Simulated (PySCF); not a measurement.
# Krypton: the same states on changed settings

One table from this session's results is given with a row withheld; the runs are named, their logs left out.

Program: PySCF 2.14.0. Level of theory: unrestricted determinants in a Gaussian basis, no spin-orbit coupling in the energies. These are calculated values, not measurements, unless marked.

### What is computed

```
Element                                   : krypton (Z = 36)
Basis                                     : cc-pVTZ-DK
Hamiltonian                               : scalar relativity by spin-free X2C-1e
State 1                                   : Kr: [Kr], closed-shell 1S
State 2                                   : Kr+: [Ar] 3d10 4s2 4p5, 2P determinant
Methods                                   : UHF, PBE0, LDA, MP2, CCSD(T)
Core shells frozen in the correlated runs : valence: [Ar] 3d10 (for Kr)
```

The outer shells:

Kr [Kr]
```
[Ar] core
3d [↑↓][↑↓][↑↓][↑↓][↑↓]
4s [↑↓]
4p [↑↓][↑↓][↑↓]
```

Kr+ [Ar] 3d10 4s2 4p5
```
[Ar] core
3d [↑↓][↑↓][↑↓][↑↓][↑↓]
4s [↑↓]
4p [↑↓][↑↓][↑ ]
```

The sound run (cc-pVTZ-DK, scalar relativity by spin-free X2C-1e, symmetry-adapted start, fine grid, valence correlation) gave:

| species | method | energy (hartree) |
| --- | --- | --- |
| Kr | UHF | -2788.17305 |
| Kr | PBE0 | -2789.72683 |
| Kr | LDA | -2786.14541 |
| Kr | MP2 (valence) | -2788.34432 |
| Kr | CCSD(T) (valence) | -2788.36512 |
| Kr+ | UHF | -2787.69343 |
| Kr+ | PBE0 | -2789.20967 |
| Kr+ | LDA | -2785.61864 |
| Kr+ | MP2 (valence) | -2787.83065 |
| Kr+ | CCSD(T) (valence) | -2787.85438 |

One driver process ran all states and methods and kept the integrals in memory. Each run is shown as a PySCF script that sums up its settings (the driver passes frozen orbitals as a list and adds second-order terms of double hybrids); the logs are those of the runs themselves.

The first run:

The driver's launch:

```console
> OMP_NUM_THREADS=1 python atomrun2.py TASK.json OUT
```

The input, input.py:

```python
from pyscf import gto, scf, dft, mp, cc
import basis_set_exchange as bse
mol = gto.M(atom="Kr 0 0 0", charge=0, spin=0, symmetry="D2h",
            basis=gto.basis.parse(bse.get_basis("cc-pVTZ-DK", elements=["Kr"], fmt="nwchem", header=False)),
            nucmod="G")
mf = scf.UHF(mol).sfx2c1e()
mf.irrep_nelec = {'Ag': (6, 6), 'B1g': (1, 1), 'B2g': (1, 1), 'B3g': (1, 1), 'B1u': (3, 3), 'B2u': (3, 3), 'B3u': (3, 3)}
mf.init_guess = "1e"
mf.max_cycle = 50
mf.kernel()
```

Among the steps run: Changed run, Kr; Changed run, Kr+.

One of the session's tables, all rows but one given; the rest of the session is left out.

Ionisation energy of Kr:

```
 method  sound run (eV)
    UHF          13.051
   PBE0          14.073
    LDA          14.334
    MP2          13.978
SCS-MP2               ?
   CCSD          13.861
CCSD(T)          13.898
```

Estimate the missing values for SCS-MP2.

As computed: sound run (eV): 13.893. In the column «sound run (eV)» it lies between CCSD (13.861) and CCSD(T) (13.898).

Cost: 20 of the runs behind this (PySCF) needed 0.02 to 0.65 s of wall time each (median 0.2 s), on one thread of Arm Neoverse V2. The hosts were shared with other jobs, which can slow a run. Work shared with other runs, such as the integrals, isn't counted.
